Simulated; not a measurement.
HfTaCN: band structure with HSE06

Crystal: HfTaCN.

```xyz
4
Lattice="1.5970 0.9220 5.2387 -1.5970 0.9220 5.2387 0.0000 -1.8440 5.2387" Properties=species:S:1:pos:R:3 pbc="T T T"
Ta    0.0000    0.0000    3.9865
Hf    0.0000    0.0000   11.7411
N     0.0000    0.0000    7.8853
C     0.0000    0.0000   15.6771
```

The cell comes from a database or a generator and needn't be the stable form of this composition.

- Program: an electronic-structure code
- Task: band structure
- Functional: HSE06
- Potentials or basis: built-in PAW
- Cutoff: 420 eV (not typed: the program's choice for these potentials)
- k mesh: 6 × 6 × 6
- Occupations: fermi-dirac, width 0.05 eV
- Spin: no spin polarisation
- Path: [["G", "L", "B1"], ["B", "Z", "G", "X"], ["Q", "F", "P1", "Z"], ["L", "P"]]
- Points for each segment of the path: 4

```json
{
 "Pressure": "-5.4 GPa",
 "Largest force": "0.124 eV/Å",
 "Band gap on the k mesh": "none (metal or under the smearing width)"
}
```

Forces in eV/Å, atoms in the order of the input:
```
Ta   0.000  0.000 -0.006
Hf   0.000  0.000 -0.088
N    0.000  0.000  0.124
C    0.000  0.000 -0.031
```

Stress tensor (GPa, compression positive):
```
-5.76  0.00  0.00
 0.00 -5.76  0.00
 0.00  0.00 -4.81
```

Levels at the corners of the path, in eV from the Fermi level:
```
point  band 20  band 21  band 22  band 23  band 24  band 25  band 26  band 27  band 28  band 29
    Γ    -6.66    -2.46    -2.26    -2.26    -0.83    -0.83    -0.67     1.72     1.72     3.69
    L    -6.56    -5.91    -5.44    -4.56    -1.45     0.48     3.42     3.71     5.53     5.67
   B1    -6.58    -6.00    -5.66    -4.93     0.29     0.73     2.54     4.02     4.64     4.67
    B    -6.58    -6.00    -5.66    -4.93     0.29     0.73     2.54     4.02     4.64     4.67
    Z    -5.76    -5.76    -4.48    -4.48     0.26     0.26     0.48     1.23     2.20     2.20
    Γ    -6.66    -2.46    -2.26    -2.26    -0.83    -0.83    -0.67     1.72     1.72     3.69
    X    -6.56    -6.05    -5.65    -4.95     0.27     1.54     1.84     4.11     4.26     4.89
    Q    -6.56    -6.05    -5.65    -4.95     0.27     1.54     1.84     4.11     4.26     4.89
    F    -6.70    -5.55    -4.50    -3.37    -3.25     3.20     3.53     3.96     4.17     4.61
   P1    -6.59    -5.77    -4.70    -3.45    -3.12     2.92     3.18     3.72     4.12     5.31
    Z    -5.76    -5.76    -4.48    -4.48     0.26     0.26     0.48     1.23     2.20     2.20
    L    -6.56    -5.91    -5.44    -4.56    -1.45     0.48     3.42     3.71     5.53     5.67
    P    -6.59    -5.77    -4.70    -3.45    -3.12     2.92     3.18     3.72     4.12     5.31
```

Wall time 17 min on 2 threads of Arm Neoverse N1 (shared host), peak memory 2.6 GiB.

Caveat: the k mesh is coarse (spacing up to 0.38 Å⁻¹), so the values aren't converged, least of all with exact exchange; the pressure holds a Pulay correction of +0.3 GPa for the finite cutoff; spin-orbit coupling is left out, which moves the levels of the heavy elements; the PAW data sets come from PBE, with cores solved anew for the run's functional, which leaves a small shift of forces and pressure; the thresholds are loose for stress.
